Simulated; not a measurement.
# Ni3Ge: a closer look at a trial structure, part 2 of 4

Aim: for this structure of Ni3Ge, compute bands, density of states and charges, tighten the relaxation, compute its phonons and see how the gap depends on the level of theory.

DFT PBE, scalar-relativistic, plane waves, PAW.

## 3. Relaxing to 0.001 eV/Å, on the response runs' mesh and smearing

The input, input.yaml:

```yaml
crystal:
  lattice:
    - [3.5779112542, 0.0, 0.0]
    - [0.0, 3.5779112542, 0.0]
    - [0.0, 0.0, 3.5779112542]
  atoms:
    - { symbol: Ni, position: [0.5, 0.0, 0.5] }
    - { symbol: Ni, position: [0.0, 0.5, 0.5] }
    - { symbol: Ni, position: [0.5, 0.5, 0.0] }
    - { symbol: Ge, position: [0.0, 0.0, 0.0] }
basis:
  ecutwfc: 420
kpoints:
  mp_grid: { grid: [14, 14, 14] }
hamiltonian:
  xc: pbe
scf:
  occupations: { method: fermi_dirac, width: 0.15 }
output:
  forces: true
  stress: true
  eigenvalues: true
relax:
  adjacent_minimum: "off"
  f_tol: 0.001
  max_steps: 60
  cell: { stress_tol: 0.01 }
```

The run is started by

```console
$ dft run input.yaml --threads 1 --pin off --max-ram 2560MiB --backend cpu --events-out ev --progress --plain --runs-dir out
```

Output:

```text
Warning: RAYON_NUM_THREADS=1 ignored (pool sized by the plan → 1); use --threads N
Engine: dft, aarch64-unknown-linux-gnu
Pseudopotentials: kind: paw
Pseudopotential: Ni, paw, valence charge 18, recommended cutoff 420 eV (normal), Ni.paw
Pseudopotential: Ge, paw, valence charge 14, recommended cutoff 420 eV (normal), Ge.paw
Functional definition: PBE
  parameter kappa = 0.804
  parameter beta = 0.06672455060314922
  exchange = pbe_x(kappa = kappa, mu = beta*pi^2/3)
  correlation = pbe_c(beta = beta)
Crystal: 4 atoms, lattice volume = 45.802 Å³
Basis set: ecut = 420 eV, 895 PW (Γ), exchange–correlation on 48×48×48 points (8 copies of the dense FFT grid, shifted against one another)
Bands: 41, of which v1, the nominal top of the filled ones, is band 34 counted from 1 (33 counted from 0)
Symmetry: 48 space group operations
Space group: Pm-3m (ITA 221), of the structure as read, at distance tolerance 3.6e-5 Å
k-points: 120 of 2744
Non-local potential: Ni, projectors of the file, l = 0: 3, l = 1: 2, l = 2: 3, l = 3: 1
Non-local potential: Ge, projectors of the file, l = 0: 2, l = 1: 2, l = 2: 3, l = 3: 1
PAW form: soft (Blöchl's): semilocal exchange-correlation on the pseudo side does not see the compensation charge
PAW one-centre angular grid: Ni, 590 points (default); XC on 64 Gauss nodes
PAW one-centre angular grid: Ge, 590 points (default); XC on 64 Gauss nodes
Initial density: superposition of atomic densities (neutral atoms: chi_scale 0, normalization atom), corrected by the library's trained network
Initial wavefunctions: pseudopotential atomic-orbital guess
Functional: x = pbe(κ = 0.804, μ = 0.2195149727645171), c = pbe(β = 0.06672455060314922)
SCF iter   1: F=—  HF=-21815.367216 eV  |F-HF|=—  |Δ(HF+E_count)|=         —  Δρ=2.79e-3  dr2=3.52e-3  ethr=1.77e-3  ⟨swp⟩=5.4  Hψ=15596  notcnv=0  defer=9
preconditioner: auto → Kerker (q_TF=auto, 2.914 Å⁻¹)  [metal: Δε(μ)=0.004 eV  Ē_g=13.003 eV  σ=0.150 eV  W_gap=0.01  n_scr=18 (ndim 8)  ℏωp=36.4 eV  f_vac=0.000  D(μ)=2.22/eV (n_scr^D=18)]
SCF iter   2: F=—  HF=-21815.367115 eV  |F-HF|=—  |Δ(HF+E_count)|=   1.01e-4  Δρ=1.49e-3  dr2=1.38e-3  ethr=5.18e-6  ⟨swp⟩=2.0  Hψ=9869  notcnv=0  defer=9
SCF iter   3: F=—  HF=-21815.366916 eV  |F-HF|=—  |Δ(HF+E_count)|=   1.99e-4  Δρ=8.00e-4  dr2=3.67e-4  ethr=2.03e-6  ⟨swp⟩=2.6  Hψ=7078  notcnv=0  defer=9
SCF iter   4: F=—  HF=-21815.366829 eV  |F-HF|=—  |Δ(HF+E_count)|=   8.70e-5  Δρ=2.01e-4  dr2=2.47e-5  ethr=5.39e-7  ⟨swp⟩=2.6  Hψ=7343  notcnv=0  defer=9
SCF iter   5: F=—  HF=-21815.366719 eV  |F-HF|=—  |Δ(HF+E_count)|=   1.10e-4  Δρ=6.56e-5  dr2=1.07e-6  ethr=3.63e-8  ⟨swp⟩=2.0  Hψ=6793  notcnv=0  defer=9
SCF iter   6: F=—  HF=-21815.366719 eV  |F-HF|=—  |Δ(HF+E_count)|=   1.04e-7  Δρ=2.52e-5  dr2=1.72e-7  ethr=1.57e-9  ⟨swp⟩=2.0  Hψ=7861  notcnv=0  defer=9
SCF iter   7: F=-21815.366719 eV  HF=-21815.366719 eV  |F-HF|=1.18e-8  |Δ(HF+E_count)|=   1.14e-7  Δρ=7.49e-6  dr2=2.62e-8  ethr=1.47e-10  ⟨swp⟩=6.0  Hψ=20015  notcnv=0
SCF 1 converged in 7 iterations: F = -21815.366719 eV  dr2 = 2.62e-8
relax step   1: F+E_penalty+E_count = -21815.36671895 eV  Δ(F+E_penalty+E_count) = +0.000e0 eV  max|allowed force component| = 3.813e-29 eV/Å  Δτ_max = 0.0000 Å  P = +0.398 GPa  Ω = 45.802 Å³  (7 SCF iters, dr2 threshold 1.00e-7 eV, accepted)
Crystal: 4 atoms, lattice volume = 45.859 Å³
Initial density: handed on by an earlier stage of this run
Initial wavefunctions: those handed on with the density
iter 1 solved again at ethr=5.95e-9 eV; its pass at ethr=3.10e-3 eV (dr2=4.05e-6 eV) is discarded
SCF iter   1: F=—  HF=-21815.366902 eV  |F-HF|=—  |Δ(HF+E_count)|=         —  Δρ=1.08e-4  dr2=4.08e-6  ethr=5.95e-9  ⟨swp⟩=2.1  Hψ=19990  notcnv=0
preconditioner: auto → Kerker (q_TF=auto, 2.913 Å⁻¹)  [metal: Δε(μ)=0.025 eV  Ē_g=13.000 eV  σ=0.150 eV  W_gap=0.04  n_scr=18 (ndim 8)  ℏωp=36.4 eV  f_vac=0.000  D(μ)=2.25/eV (n_scr^D=18)]
SCF iter   2: F=—  HF=-21815.366797 eV  |F-HF|=—  |Δ(HF+E_count)|=   1.05e-4  Δρ=4.84e-5  dr2=1.42e-6  ethr=5.95e-9  ⟨swp⟩=1.0  Hψ=4942  notcnv=0
iter 3 did not close the SCF: its close was put off for the readings that it lacked (scf_convergence_deferred on its scf_iter line)
SCF iter   3: F=-21815.366796 eV  HF=-21815.366796 eV  |F-HF|=1.99e-7  |Δ(HF+E_count)|=   4.42e-7  Δρ=1.64e-5  dr2=2.57e-7  ethr=2.09e-9  ⟨swp⟩=2.0  Hψ=5385  notcnv=0
iter 4 did not close the SCF: its close was put off for the readings that it lacked (scf_convergence_deferred on its scf_iter line)
SCF iter   4: F=-21815.366796 eV  HF=-21815.366796 eV  |F-HF|=4.17e-8  |Δ(HF+E_count)|=   7.65e-8  Δρ=9.79e-6  dr2=4.30e-8  ethr=3.78e-10  ⟨swp⟩=2.2  Hψ=7029  notcnv=0
iter 5 did not close the SCF: its close was put off for the readings that it lacked (scf_convergence_deferred on its scf_iter line)
SCF iter   5: F=-21815.366796 eV  HF=-21815.366796 eV  |F-HF|=6.18e-10  |Δ(HF+E_count)|=   7.97e-9  Δρ=1.21e-6  dr2=3.96e-10  ethr=6.32e-11  ⟨swp⟩=2.1  Hψ=6622  notcnv=0
SCF iter   6: F=-21815.366796 eV  HF=-21815.366796 eV  |F-HF|=3.64e-10  |Δ(HF+E_count)|=  5.82e-11  Δρ=9.68e-7  dr2=2.80e-10  ethr=1.00e-12  ⟨swp⟩=2.0  Hψ=13289  notcnv=0
SCF 2 converged in 6 iterations: F = -21815.366796 eV  dr2 = 2.80e-10
relax step   2: F+E_penalty+E_count = -21815.36679627 eV  Δ(F+E_penalty+E_count) = -7.732e-5 eV  max|allowed force component| = 5.969e-29 eV/Å  Δτ_max = 0.0000 Å  P = +0.165 GPa  Ω = 45.859 Å³  energy of the carried Pulay correction = -2.226e-5 eV  (6 SCF iters, dr2 threshold 3.96e-7 eV, accepted)
Crystal: 4 atoms, lattice volume = 45.899 Å³
iter 1 solved again at ethr=3.03e-9 eV; its pass at ethr=3.10e-3 eV (dr2=2.06e-6 eV) is discarded
SCF iter   1: F=—  HF=-21815.366908 eV  |F-HF|=—  |Δ(HF+E_count)|=         —  Δρ=7.56e-5  dr2=2.06e-6  ethr=3.03e-9  ⟨swp⟩=2.1  Hψ=19985  notcnv=0
preconditioner: auto → Kerker (q_TF=auto, 2.913 Å⁻¹)  [metal: Δε(μ)=0.024 eV  Ē_g=12.994 eV  σ=0.150 eV  W_gap=0.04  n_scr=18 (ndim 8)  ℏωp=36.4 eV  f_vac=0.000  D(μ)=2.26/eV (n_scr^D=18)]
SCF iter   2: F=—  HF=-21815.366801 eV  |F-HF|=—  |Δ(HF+E_count)|=   1.06e-4  Δρ=3.34e-5  dr2=7.21e-7  ethr=3.03e-9  ⟨swp⟩=1.3  Hψ=5368  notcnv=0
SCF iter   3: F=—  HF=-21815.366801 eV  |F-HF|=—  |Δ(HF+E_count)|=   2.24e-7  Δρ=1.15e-5  dr2=1.35e-7  ethr=1.06e-9  ⟨swp⟩=2.0  Hψ=5386  notcnv=0
iter 4 did not close the SCF: its close was put off for the readings that it lacked (scf_convergence_deferred on its scf_iter line)
SCF iter   4: F=-21815.366801 eV  HF=-21815.366801 eV  |F-HF|=2.21e-8  |Δ(HF+E_count)|=   4.05e-8  Δρ=7.10e-6  dr2=2.31e-8  ethr=1.98e-10  ⟨swp⟩=2.1  Hψ=6784  notcnv=0
iter 5 did not close the SCF: its close was put off for the readings that it lacked (scf_convergence_deferred on its scf_iter line)
SCF iter   5: F=-21815.366801 eV  HF=-21815.366801 eV  |F-HF|=2.04e-10  |Δ(HF+E_count)|=   4.40e-9  Δρ=8.48e-7  dr2=1.70e-10  ethr=3.40e-11  ⟨swp⟩=2.0  Hψ=6541  notcnv=0
SCF iter   6: F=-21815.366801 eV  HF=-21815.366801 eV  |F-HF|=2.15e-10  |Δ(HF+E_count)|=  1.02e-10  Δρ=7.05e-7  dr2=1.58e-10  ethr=1.00e-12  ⟨swp⟩=2.0  Hψ=13154  notcnv=0
SCF 3 converged in 6 iterations: F = -21815.366801 eV  dr2 = 1.58e-10
relax step   3: F+E_penalty+E_count = -21815.36680118 eV  Δ(F+E_penalty+E_count) = -4.912e-6 eV  max|allowed force component| = 6.442e-29 eV/Å  Δτ_max = 0.0000 Å  P = +0.001 GPa  Ω = 45.899 Å³  energy of the carried Pulay correction = -3.796e-5 eV  (6 SCF iters, dr2 threshold 6.77e-8 eV, accepted)
Initial wavefunctions: pseudopotential atomic-orbital guess (no wavefunctions were taken with the density)
iter 1 solved again at ethr=2.35e-8 eV; its pass at ethr=3.10e-3 eV (dr2=1.60e-5 eV) is discarded
SCF iter   1: F=—  HF=-21815.366947 eV  |F-HF|=—  |Δ(HF+E_count)|=         —  Δρ=3.57e-6  dr2=1.56e-9  ethr=2.35e-8  ⟨swp⟩=3.1  Hψ=30140  notcnv=0
preconditioner: auto → Kerker (q_TF=auto, 2.913 Å⁻¹)  [metal: Δε(μ)=0.024 eV  Ē_g=12.993 eV  σ=0.150 eV  W_gap=0.04  n_scr=18 (ndim 8)  ℏωp=36.4 eV  f_vac=0.000  D(μ)=2.26/eV (n_scr^D=18)]
SCF iter   2: F=—  HF=-21815.366839 eV  |F-HF|=—  |Δ(HF+E_count)|=   1.07e-4  Δρ=2.88e-6  dr2=2.03e-9  ethr=2.30e-12  ⟨swp⟩=3.1  Hψ=12110  notcnv=0
SCF iter   3: F=—  HF=-21815.366839 eV  |F-HF|=—  |Δ(HF+E_count)|=  3.42e-10  Δρ=1.30e-6  dr2=5.50e-10  ethr=2.30e-12  ⟨swp⟩=2.0  Hψ=7587  notcnv=0
SCF iter   4: F=—  HF=-21815.366839 eV  |F-HF|=—  |Δ(HF+E_count)|=  1.96e-10  Δρ=3.08e-7  dr2=1.16e-11  ethr=1.00e-12  ⟨swp⟩=2.2  Hψ=6920  notcnv=0
SCF iter   5: F=—  HF=-21815.366839 eV  |F-HF|=—  |Δ(HF+E_count)|=  1.46e-11  Δρ=1.29e-7  dr2=2.61e-12  ethr=1.00e-12  ⟨swp⟩=1.0  Hψ=4920  notcnv=0
iter 6 did not close the SCF: its close was put off for the readings that it lacked (scf_convergence_deferred on its scf_iter line)
SCF iter   6: F=-21815.366839 eV  HF=-21815.366839 eV  |F-HF|=3.64e-12  |Δ(HF+E_count)|=  7.28e-12  Δρ=3.31e-8  dr2=3.21e-13  ethr=1.00e-12  ⟨swp⟩=1.0  Hψ=4920  notcnv=0
iter 7 did not close the SCF: its close was put off for the readings that it lacked (scf_convergence_deferred on its scf_iter line)
SCF iter   7: F=-21815.366839 eV  HF=-21815.366839 eV  |F-HF|=0.00e0  |Δ(HF+E_count)|=    0.00e0  Δρ=1.09e-8  dr2=3.46e-14  ethr=1.00e-12  ⟨swp⟩=1.0  Hψ=4920  notcnv=0
iter 8 did not close the SCF: its close was put off for the readings that it lacked (scf_convergence_deferred on its scf_iter line)
SCF iter   8: F=-21815.366839 eV  HF=-21815.366839 eV  |F-HF|=0.00e0  |Δ(HF+E_count)|=  3.64e-12  Δρ=3.05e-9  dr2=5.84e-15  ethr=1.00e-12  ⟨swp⟩=1.0  Hψ=4920  notcnv=0
iter 9 did not close the SCF: its close was put off for the readings that it lacked (scf_convergence_deferred on its scf_iter line)
SCF iter   9: F=-21815.366839 eV  HF=-21815.366839 eV  |F-HF|=0.00e0  |Δ(HF+E_count)|=  3.64e-12  Δρ=9.92e-10  dr2=5.26e-16  ethr=1.00e-12  ⟨swp⟩=1.0  Hψ=4920  notcnv=0
SCF iter  10: F=-21815.366839 eV  HF=-21815.366839 eV  |F-HF|=3.64e-12  |Δ(HF+E_count)|=  7.28e-12  Δρ=1.99e-10  dr2=1.96e-17  ethr=1.00e-12  ⟨swp⟩=2.0  Hψ=12503  notcnv=0
SCF 4 converged in 10 iterations: F = -21815.366839 eV  dr2 = 1.96e-17
relax step   4: F+E_penalty+E_count = -21815.36683934 eV  Δ(F+E_penalty+E_count) = -3.816e-5 eV  max|allowed force component| = 9.361e-29 eV/Å  Δτ_max = 0.0000 Å  P = -0.001 GPa  Ω = 45.899 Å³  stress off target by 6.59e-4 GPa  SCF on the basis re-selected at this cell (its energy is not comparable with the rows above)  (10 SCF iters)
basis re-selected at this cell: Δ(F+E_penalty+E_count) = -3.816e-5 eV, ΔP = -0.001 GPa vs the last step (what re-selecting the basis moved, of the pressure what is left beyond the Pulay correction that the steps carried, after the strain that the cell walked since its last selection, with what the two solves' SCF thresholds leave and, on support functions, any second-order correction that the steps lacked; it is no measure of the basis error at this ecutwfc). This SCF's stress stands 6.59e-4 GPa from its target on what of the cell is left free (relax.cell.stress_tol is 1.00e-2 GPa) and its largest allowed force component is 9.36e-29 eV/Å (relax.f_tol is 1.00e-3 eV/Å): within both
SCF converged after 10 iterations
Free energy (F): -21815.366839 eV
Harris-Foulkes:  -21815.366839 eV  (|F-HF|=3.64e-12)
Internal energy: -21815.180679 eV  (E = F + TS)
E sigma→0 (E₀):  -21815.273759 eV
Entropy (-TS):   -0.186160 eV (-46.540 meV/atom)
Fermi energy:    17.871773 eV
--- Per-component energies (eV) ---
  E_band       = -890.376664
  E_kinetic    = 964.600727
  E_local      = -12414.784371  (includes V_loc(G=0)·N_el)
  E_nonlocal   = 2333.737529
  E_hartree    = 5262.656494
  E_xc         = -331.349208
  E_vxc        = -394.708526  (∫ρ·V_xc dr)
  E_paw        = -6917.758444  (= ΣΔE_a)
  E_vpaw       = -1904.536733  (= ΣTr[D̂ρ^β])
  E_aug_tail   = 0.001721  (compensation charges beyond the density's cutoff)
  E_ewald      = -10712.285127
  E_smearing   = -0.186160  (= −TS)
  E_closure    = 0.000000  (closes the sum)
  Σ components = -21815.366839   (vs F -21815.366839, Δ=0.00e0)
--- Forces (eV/Å), atoms counted from 1 ---
  atom   1  Ni     0.00000000    -0.00000000    -0.00000000
  atom   2  Ni    -0.00000000    -0.00000000     0.00000000
  atom   3  Ni     0.00000000     0.00000000    -0.00000000
  atom   4  Ge     0.00000000     0.00000000     0.00000000
  max |Σ_I F_I| component: 1.28e-28 eV/Å
--- Stress (GPa, compression-positive) ---
       -0.000659       0.000000      -0.000000
        0.000000      -0.000659       0.000000
       -0.000000       0.000000      -0.000659
  P = ⅓ Tr σ = -0.0007 GPa (-0.007 kbar)
--- Band table (eV; the first three rows and the last of 120) ---
  k-point 0: bands = ["-85.2689", "-85.2419", "-85.2419", "-45.7339", "-45.7339", "-45.7339", "-45.6902", "-45.6902", "-45.6902", "-45.5543", "-45.5543", "-45.5543", "-6.8674", "-6.8674", "-6.8551", "-6.8551", "-6.8551", "5.5409", "13.1109", "14.1651", "14.1651", "14.5626", "14.5626", "14.5626", "16.3947", "16.3947", "16.3947", "16.8492", "16.8492", "16.8492", "17.1957", "17.1957", "17.4920", "17.7906", "17.7906", "17.7906", "21.3557", "24.3858", "24.3858", "27.9882", "27.9882"]
  k-point 1: bands = ["-85.2686", "-85.2422", "-85.2419", "-45.7331", "-45.7331", "-45.7329", "-45.6904", "-45.6904", "-45.6902", "-45.5554", "-45.5548", "-45.5548", "-6.8673", "-6.8663", "-6.8552", "-6.8552", "-6.8551", "5.5968", "13.1170", "14.0597", "14.2035", "14.5528", "14.5528", "14.5763", "16.2154", "16.2154", "16.3790", "16.6336", "16.9834", "16.9834", "17.1958", "17.2064", "17.4690", "17.7906", "17.8952", "17.8952", "21.5515", "24.3863", "24.5912", "27.8027", "27.8648"]
  k-point 2: bands = ["-85.2677", "-85.2430", "-85.2419", "-45.7310", "-45.7310", "-45.7300", "-45.6911", "-45.6911", "-45.6904", "-45.5587", "-45.5562", "-45.5562", "-6.8667", "-6.8632", "-6.8552", "-6.8552", "-6.8549", "5.7623", "13.0578", "13.7932", "14.3155", "14.5200", "14.5200", "14.6158", "15.9674", "15.9674", "16.2755", "16.3337", "17.0582", "17.0582", "17.1606", "17.1940", "17.4019", "17.7908", "18.2541", "18.2541", "21.8971", "24.3879", "25.2199", "27.3966", "27.3966"]
  k-point 119: bands = ["-85.2508", "-85.2508", "-85.2508", "-45.7541", "-45.7541", "-45.7541", "-45.6856", "-45.6470", "-45.6470", "-45.6470", "-45.5277", "-45.5277", "-6.8663", "-6.8663", "-6.8663", "-6.8341", "-6.8341", "8.9808", "13.8563", "13.8563", "13.8563", "14.0957", "14.0957", "14.0957", "15.7155", "15.7155", "15.7155", "16.4900", "16.4900", "16.4900", "16.6694", "16.6694", "17.2852", "17.5725", "17.5725", "17.5725", "18.3339", "21.7635", "21.7635", "21.7635", "34.5388"]
--- Relaxed structure (3 steps of the walk, 3 accepted, 1 SCFs on fresh bases) ---
  F+E_penalty+E_count = -21815.36683934 eV   max|allowed force component| = 9.361e-29 eV/Å   (the final SCF, on the basis selected at the relaxed cell)
  cell:  # Å, volume = 45.8993 Å³
    - [3.5804304969061302, 1.4444474582904269e-34, -2.407412430484045e-35]
    - [1.4444474582904269e-34, 3.5804304969061302, -2.0061770254033706e-36]
    - [-2.407412430484045e-35, -2.0061770254033706e-36, 3.5804304969061302]
  atoms:
    - { symbol: Ni, position: [0.5000000000000001, -7.665981512054295e-39, 0.5000000000000001] }
    - { symbol: Ni, position: [2.4531140838232166e-37, 0.5000000000000001, 0.5000000000000001] }
    - { symbol: Ni, position: [0.5000000000000001, 0.5000000000000001, 2.4093084744245096e-38] }
    - { symbol: Ge, position: [-3.5044486884076116e-38, 7.118411405016462e-38, -1.9712523886476202e-38] }
```

Run time: 47 s. Hardware: 1 thread of Arm Neoverse V2, shared host; peak memory 0.45 GiB.

Step by step:

```csv
step,E - E(step 1) (eV/cell),largest force component (eV/Å),pressure (GPa),volume (Å³)
1,0.0000,0.0000,0.40,45.80
2,-0.0001,0.0000,0.16,45.86
3,-0.0001,0.0000,0.00,45.90
4,-0.0001,0.0000,0.00,45.90
```

Step 1 is the start. Step 4 repeats the geometry before it on a plane-wave basis chosen anew for that cell, so its energy need not be comparable with the rows above.

|  | before | after | change |
| --- | --- | --- | --- |
| a (Å) | 3.578 | 3.580 | +0.1 % |
| b (Å) | 3.578 | 3.580 | +0.1 % |
| c (Å) | 3.578 | 3.580 | +0.1 % |
| volume (Å³/atom) | 11.45 | 11.47 | +0.2 % |
| shortest distance (Å) | 2.530 | 2.532 | +0.1 % |
| space group (0.01 Å) | Pm-3m | Pm-3m | same |

Forces and stress were held to the start's 48 operations: a distortion of lower symmetry was not tested.

(Continued in part 3 of 4.)
